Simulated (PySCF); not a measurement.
# RuW (P-6m2) in PySCF: density of states with PBEsol

Aim: the density of states of RuW with PBEsol.

All numbers are computed with PySCF 2.14.0; they aren't measurements. Logs are shortened: lines on timing, memory, paths and dates and some standing lists are left out, and cuts for length are marked.

## (1) The crystal as given

The structure is hexagonal, space group P-6m2 (No. 187). Conventional cell: a = 2.767 Å, b = 2.767 Å, c = 4.462 Å, α = 90.00°, β = 90.00°, γ = 120.00°. Around W (site symmetry -6m2) lie 6 Ru at 2.74 Å and 6 W at 2.77 Å. Ru (site symmetry -6m2) is surrounded by 6 W at 2.74 Å and 6 Ru at 2.77 Å.

The cell comes from a database or a generator and needn't be the stable form of this composition.

## (2) Density of states, PBEsol

run.py

```python
import json
import numpy as np
from pyscf.pbc import gto, scf, dft, df

cell = gto.Cell()
cell.basis = {'Ru': 'DZVP-MOLOPT-SR-GTH-q16', 'W': 'DZVP-MOLOPT-SR-GTH-q14'}
cell.pseudo = {'Ru': 'GTH-PBE-q16', 'W': 'GTH-PBE-q14'}
cell.fromfile('RuW.cif')
cell.ke_cutoff = 93  # hartree
cell.exp_to_discard = 0.02
cell.precision = 1e-08
cell.space_group_symmetry = True
cell.symmorphic = False
cell.max_memory = 5880  # MB
cell.verbose = 4
cell.build()

res = {}
kpts = cell.make_kpts([11, 11, 6], space_group_symmetry=True, time_reversal_symmetry=True)
cell.space_group_symmetry = False  # the mesh holds the operations; no search on the supercells of the integral code
mf = dft.KRKS(cell, kpts, xc='pbesol')
mf = mf.multigrid_numint()
mf = mf.smearing(sigma=0.00183747, method='fermi')  # hartree
mf.conv_tol = 1e-07
mf.max_cycle = 60

mf.kernel()
res.update(converged=bool(mf.converged), e_tot=mf.e_tot, nelec=cell.nelectron, nao=cell.nao, mesh=list(map(int, cell.mesh)), a=cell.lattice_vectors().tolist(), coords=cell.atom_coords().tolist(),
           mo_energy=[np.real(x).tolist() for x in mf.mo_energy], mo_occ=[np.real(x).tolist() for x in mf.mo_occ])
res.update(e_free=mf.e_free, e_zero=mf.e_zero)
res.update(kpts=kpts.kpts_scaled_ibz.tolist(), weights=kpts.weights_ibz.tolist())
res['parts'] = {k: float(np.real(v)) for k, v in mf.scf_summary.items() if np.isscalar(v)}
json.dump(res, open('results.json', 'w'))
if not mf.converged:
    raise SystemExit('SCF not converged')

print('levels (eV)')
for i, kp in enumerate(res['kpts'][:40]):
    print('k %7.4f %7.4f %7.4f  ' % tuple(kp), ' '.join('%.3f' % (x * 27.211386) for x in res['mo_energy'][i][:20]))

mf = mf.to_khf()  # unfold to the whole mesh
kpts = mf.kpts
# Mulliken populations
dm, s = np.asarray(mf.make_rdm1()), np.asarray(mf.get_ovlp())
sites = cell.aoslice_by_atom()[:, 2:]
tot = np.einsum('kij,kji->i', dm, s).real / len(kpts)
res['mulliken'] = [cell.atom_charge(i) - tot[a0:a1].sum() for i, (a0, a1) in enumerate(sites)]
print('Mulliken charges', np.round(res['mulliken'], 5))

# density of states, Gaussians of 0.15 eV
e = np.asarray(mf.mo_energy).real.reshape(1, -1) * 27.211386
ef = mf.get_fermi()
ef = np.max(ef) * 27.211386
x = np.arange(-15, 10.01, 0.1) + round(ef, 1)
dos = np.exp(-((x[:, None, None] - e) / 0.15) ** 2 / 2).sum(-1).T / (0.15 * np.sqrt(2 * np.pi) * len(kpts)) * 2
res.update(dos_e=x.tolist(), dos=dos.tolist())
for a, b in zip(x[::5], dos.T[::5]):
    print('%8.2f' % a, ' '.join('%9.4f' % y for y in b))

# density on a uniform mesh
grids = dft.gen_grid.UniformGrids(cell)
grids.mesh = [15, 15, 25]
grids.build()
ni = dft.numint.KNumInt()
rho = [ni.get_rho(cell, x, grids, kpts) for x in [dm]]
np.save('rho.npy', np.reshape(rho, (-1, *grids.mesh)))
res['done'] = True
json.dump(res, open('results.json', 'w'))
```

RuW.cif

```cif
data_RuW
_cell_length_a 2.76680859
_cell_length_b 2.76680859
_cell_length_c 4.46223994
_cell_angle_alpha 90.00000000
_cell_angle_beta 90.00000000
_cell_angle_gamma 120.00000000
_space_group_name_H-M_alt 'P1'
_space_group_name_Hall 'P 1'
_space_group_IT_number 1
loop_
_space_group_symop_operation_xyz
'x,y,z'
loop_
_atom_site_label
_atom_site_type_symbol
_atom_site_symmetry_multiplicity
_atom_site_Wyckoff_symbol
_atom_site_fract_x
_atom_site_fract_y
_atom_site_fract_z
_atom_site_occupancy
W1 W 1 a 0.6666666667 0.3333333333 0.0000000000 1
Ru1 Ru 1 a 0.0000000000 0.0000000000 0.5000000000 1
```

Potentials or basis: DZVP-MOLOPT-SR/GTH-PBE (potentials made for PBE).

Run with:

```
> OMP_NUM_THREADS=4 python -u run.py > log
```

The program printed:

```text
Discarded 0 diffused primitive functions, 0 contracted functions
time reversal: True
k-points in IBZ                         weights
  0:  0.000000,  0.000000,  0.000000    1/726
  1:  0.000000,  0.000000,  0.500000    1/726
  2:  0.000000,  0.000000,  0.666667    2/726
  3:  0.000000,  0.000000,  0.833333    2/726
  4:  0.545455,  0.454545, -0.000000    6/726
  5:  0.545455,  0.454545,  0.500000    6/726
[... 56 lines left out ...]
 62:  0.909091,  0.909091,  0.666667    12/726
 63:  0.909091,  0.909091,  0.833333    12/726

******** <class 'pyscf.pbc.scf.smearing.SmearingKsymAdaptedKRKS'> ********
method = SmearingKsymAdaptedKRKS
initial guess = minao
damping factor = 0
level_shift factor = 0
DIIS = <class 'pyscf.scf.diis.CDIIS'>
diis_start_cycle = 1
diis_space = 8
diis_damp = 0
SCF conv_tol = 1e-07
SCF conv_tol_grad = None
SCF max_cycles = 60
direct_scf = True
direct_scf_tol = 1e-13

******** PBC SCF flags ********
N kpts (BZ) = 726
N kpts (IBZ) = 64
Exchange divergence treatment (exxdiv) = ewald
    madelung (= occupied orbital energy shift) = 0.054408686043948204
    Total energy shift due to Ewald probe charge = -1/2 * Nelec*madelung = -0.816130290659
DF object = <pyscf.pbc.df.fft.FFTDF object>
XC functionals = pbesol
small_rho_cutoff = 0
Uniform grid, mesh = [25 25 39]
Set gradient conv threshold to 0.000316228
nelec by numeric integration = 29.999999999999797
init E= -161.816635878722
    sigma = 0.00183747  Optimized mu = 0.903347815654  entropy = 0.228542217579
nelec by numeric integration = 29.999999999972616
    Total E(T) = -162.557900175676  Free energy = -162.558320115145  E0 = -162.55811014541
cycle= 1 E= -162.557900175676  delta_E= -0.741  |g|= 5.67  |ddm|= 48.9
    sigma = 0.00183747  Optimized mu = 0.800476008261  entropy = 0.200219626067
nelec by numeric integration = 30.000000000006878
    Total E(T) = -159.827190873958  Free energy = -159.827558771515  E0 = -159.827374822737
cycle= 2 E= -159.827190873958  delta_E= 2.73  |g|= 26.8  |ddm|=   46
    sigma = 0.00183747  Optimized mu = 0.834670963212  entropy = 0.432897824349
nelec by numeric integration = 30.000000000009386
    Total E(T) = -159.552100618375  Free energy = -159.552896055141  E0 = -159.552498336758
cycle= 3 E= -159.552100618375  delta_E= 0.275  |g|= 30.8  |ddm|= 40.7
    sigma = 0.00183747  Optimized mu = 0.825898422702  entropy = 0.251494520014
nelec by numeric integration = 29.99999999999033
    Total E(T) = -162.373451322568  Free energy = -162.373913436204  E0 = -162.373682379386
cycle= 4 E= -162.373451322568  delta_E= -2.82  |g|= 11.4  |ddm|= 21.5
    sigma = 0.00183747  Optimized mu = 0.830799172904  entropy = 0.243311265929
nelec by numeric integration = 29.999999999988262
    Total E(T) = -162.562550072077  Free energy = -162.562997149229  E0 = -162.562773610653
cycle= 5 E= -162.562550072077  delta_E= -0.189  |g|= 8.44  |ddm|= 5.51
    sigma = 0.00183747  Optimized mu = 0.830801708059  entropy = 0.241667455455
nelec by numeric integration = 29.999999999987303
    Total E(T) = -162.69130112467  Free energy = -162.691745181369  E0 = -162.69152315302
cycle= 6 E= -162.69130112467  delta_E= -0.129  |g|=  5.3  |ddm|= 4.14
    sigma = 0.00183747  Optimized mu = 0.82855406306  entropy = 0.225645483689
nelec by numeric integration = 29.9999999999909
    Total E(T) = -162.776558581128  Free energy = -162.776973197935  E0 = -162.776765889532
cycle= 7 E= -162.776558581128  delta_E= -0.0853  |g|= 1.04  |ddm|= 10.1
    sigma = 0.00183747  Optimized mu = 0.827545713859  entropy = 0.282805194915
nelec by numeric integration = 29.999999999988784
    Total E(T) = -162.779538008874  Free energy = -162.780057654936  E0 = -162.779797831905
cycle= 8 E= -162.779538008874  delta_E= -0.00298  |g|= 0.462  |ddm|= 4.71
    sigma = 0.00183747  Optimized mu = 0.827539840016  entropy = 0.284484308243
nelec by numeric integration = 29.999999999989384
    Total E(T) = -162.780239814617  Free energy = -162.780762545999  E0 = -162.780501180308
cycle= 9 E= -162.780239814617  delta_E= -0.000702  |g|= 0.0225  |ddm|= 1.48
    sigma = 0.00183747  Optimized mu = 0.827581142853  entropy = 0.2828119032
nelec by numeric integration = 29.99999999998954
    Total E(T) = -162.780245062887  Free energy = -162.780764721274  E0 = -162.78050489208
cycle= 10 E= -162.780245062887  delta_E= -5.25e-06  |g|= 0.00409  |ddm|= 0.105
    sigma = 0.00183747  Optimized mu = 0.827566773636  entropy = 0.283103219905
nelec by numeric integration = 29.999999999989424
    Total E(T) = -162.780244591061  Free energy = -162.780764784734  E0 = -162.780504687897
cycle= 11 E= -162.780244591061  delta_E= 4.72e-07  |g|= 0.000736  |ddm|= 0.0142
    sigma = 0.00183747  Optimized mu = 0.827569464473  entropy = 0.283102102807
nelec by numeric integration = 29.9999999999894
    Total E(T) = -162.780244595208  Free energy = -162.780764786829  E0 = -162.780504691019
cycle= 12 E= -162.780244595208  delta_E= -4.15e-09  |g|= 6.07e-05  |ddm|= 0.00267
    sigma = 0.00183747  Optimized mu = 0.82756829558  entropy = 0.283099881632
nelec by numeric integration = 29.99999999998947
    Total E(T) = -162.78024459853  Free energy = -162.780764786069  E0 = -162.780504692299
Extra cycle  E= -162.78024459853  delta_E= -3.32e-09  |g|= 0.00048  |ddm|= 0.00098
converged SCF energy = -162.78024459853
levels (eV)
k  0.0000  0.0000  0.0000   -52.864 -50.726 -20.043 -19.711 -19.711 -15.495 -14.852 -14.852 13.947 16.895 20.708 20.708 21.151 22.253 22.253 22.506 22.506 23.757 26.358 26.358
k  0.0000  0.0000  0.5000   -52.861 -50.729 -19.979 -19.710 -19.709 -15.596 -14.854 -14.854 15.514 16.942 20.115 20.527 20.527 21.066 21.336 21.336 24.098 24.098 26.242 26.242
k  0.0000  0.0000  0.6667   -52.862 -50.728 -19.996 -19.710 -19.710 -15.571 -14.853 -14.853 14.968 17.030 20.455 20.549 20.549 21.501 21.501 21.600 23.730 23.730 26.336 26.336
k  0.0000  0.0000  0.8333   -52.863 -50.727 -20.027 -19.710 -19.710 -15.520 -14.852 -14.852 14.235 16.964 20.638 20.638 20.951 21.881 21.881 22.908 23.024 23.024 26.382 26.382
k  0.5455  0.4545 -0.0000   -52.787 -50.623 -20.305 -19.899 -19.855 -16.012 -15.405 -15.123 17.129 17.584 17.872 20.727 21.075 21.480 22.156 24.282 26.784 27.070 28.330 31.142
k  0.5455  0.4545  0.5000   -52.787 -50.623 -20.320 -19.913 -19.852 -15.982 -15.389 -15.129 16.880 17.209 18.755 19.062 21.931 23.226 23.873 24.113 24.716 26.564 27.348 28.389
[... 32 lines left out ...]
k  0.8182  0.8182  0.6667   -52.808 -50.653 -20.111 -19.933 -19.855 -15.614 -15.441 -15.133 17.392 18.324 19.354 19.369 20.542 21.017 21.575 23.112 24.571 25.446 26.982 28.265
k  0.8182  0.8182  0.8333   -52.809 -50.652 -20.106 -19.937 -19.856 -15.623 -15.433 -15.132 17.177 18.573 19.070 19.081 20.708 21.307 21.709 23.218 23.835 25.874 26.816 30.513
Mulliken charges [-0.10867  0.10867]
    7.50    0.0000
    8.00    0.0000
    8.50    0.0000
    9.00    0.0000
    9.50    0.0000
   10.00    0.0000
[... 43 lines left out ...]
   32.00    0.1569
   32.50    0.2817
```

It took 17 min on 4 threads of Intel Xeon Platinum 8375C at 2.90GHz (Ice Lake), shared host; peak memory 5.5 GiB.

What came out:

| Item | Value |
| --- | --- |
| Free energy | -4429.4903 eV |
| Band gap on the k mesh | none (metal or under the smearing width) |
| Mulliken charges | W -0.11; Ru +0.11 e |

Levels at points of the mesh, in eV from the Fermi level:
```tsv
k point	band 12	band 13	band 14	band 15	band 16	band 17	band 18	band 19
(0.00, 0.00, 0.00)	-1.81	-1.37	-0.27	-0.27	-0.01	-0.01	1.24	3.84
(0.00, 0.00, 0.50)	-1.99	-1.99	-1.45	-1.18	-1.18	1.58	1.58	3.72
```

States per cell in windows of 0.5 eV (zero at the Fermi level; states under -8 eV left out):
| from (eV) | total |
| --- | --- |
| -8.0 | 0.05 |
| -7.5 | 0.10 |
| -7.0 | 0.10 |
| -6.5 | 0.16 |
| -6.0 | 0.48 |
| -5.5 | 0.88 |
| -5.0 | 1.18 |
| -4.5 | 1.05 |
| -4.0 | 1.17 |
| -3.5 | 1.12 |
| -3.0 | 1.18 |
| -2.5 | 1.04 |
| -2.0 | 1.30 |
| -1.5 | 1.44 |
| -1.0 | 1.52 |
| -0.5 | 1.21 |
| 0.0 | 0.60 |
| 0.5 | 0.78 |
| 1.0 | 0.73 |
| 1.5 | 0.67 |
| 2.0 | 0.83 |
| 2.5 | 0.87 |
| 3.0 | 0.92 |
| 3.5 | 1.04 |
| 4.0 | 0.73 |
| 4.5 | 0.28 |
| 5.0 | 0.14 |
| 5.5 | 0.56 |
| 6.0 | 0.28 |
| 6.5 | 0.36 |
| 7.0 | 0.21 |
| 7.5 | 0.22 |

Caveat: Mulliken charges move with the basis; the basis of atomic orbitals isn't converged, which shifts pressures, moduli and gaps. Spin-orbit coupling is left out, which matters for the levels of W.
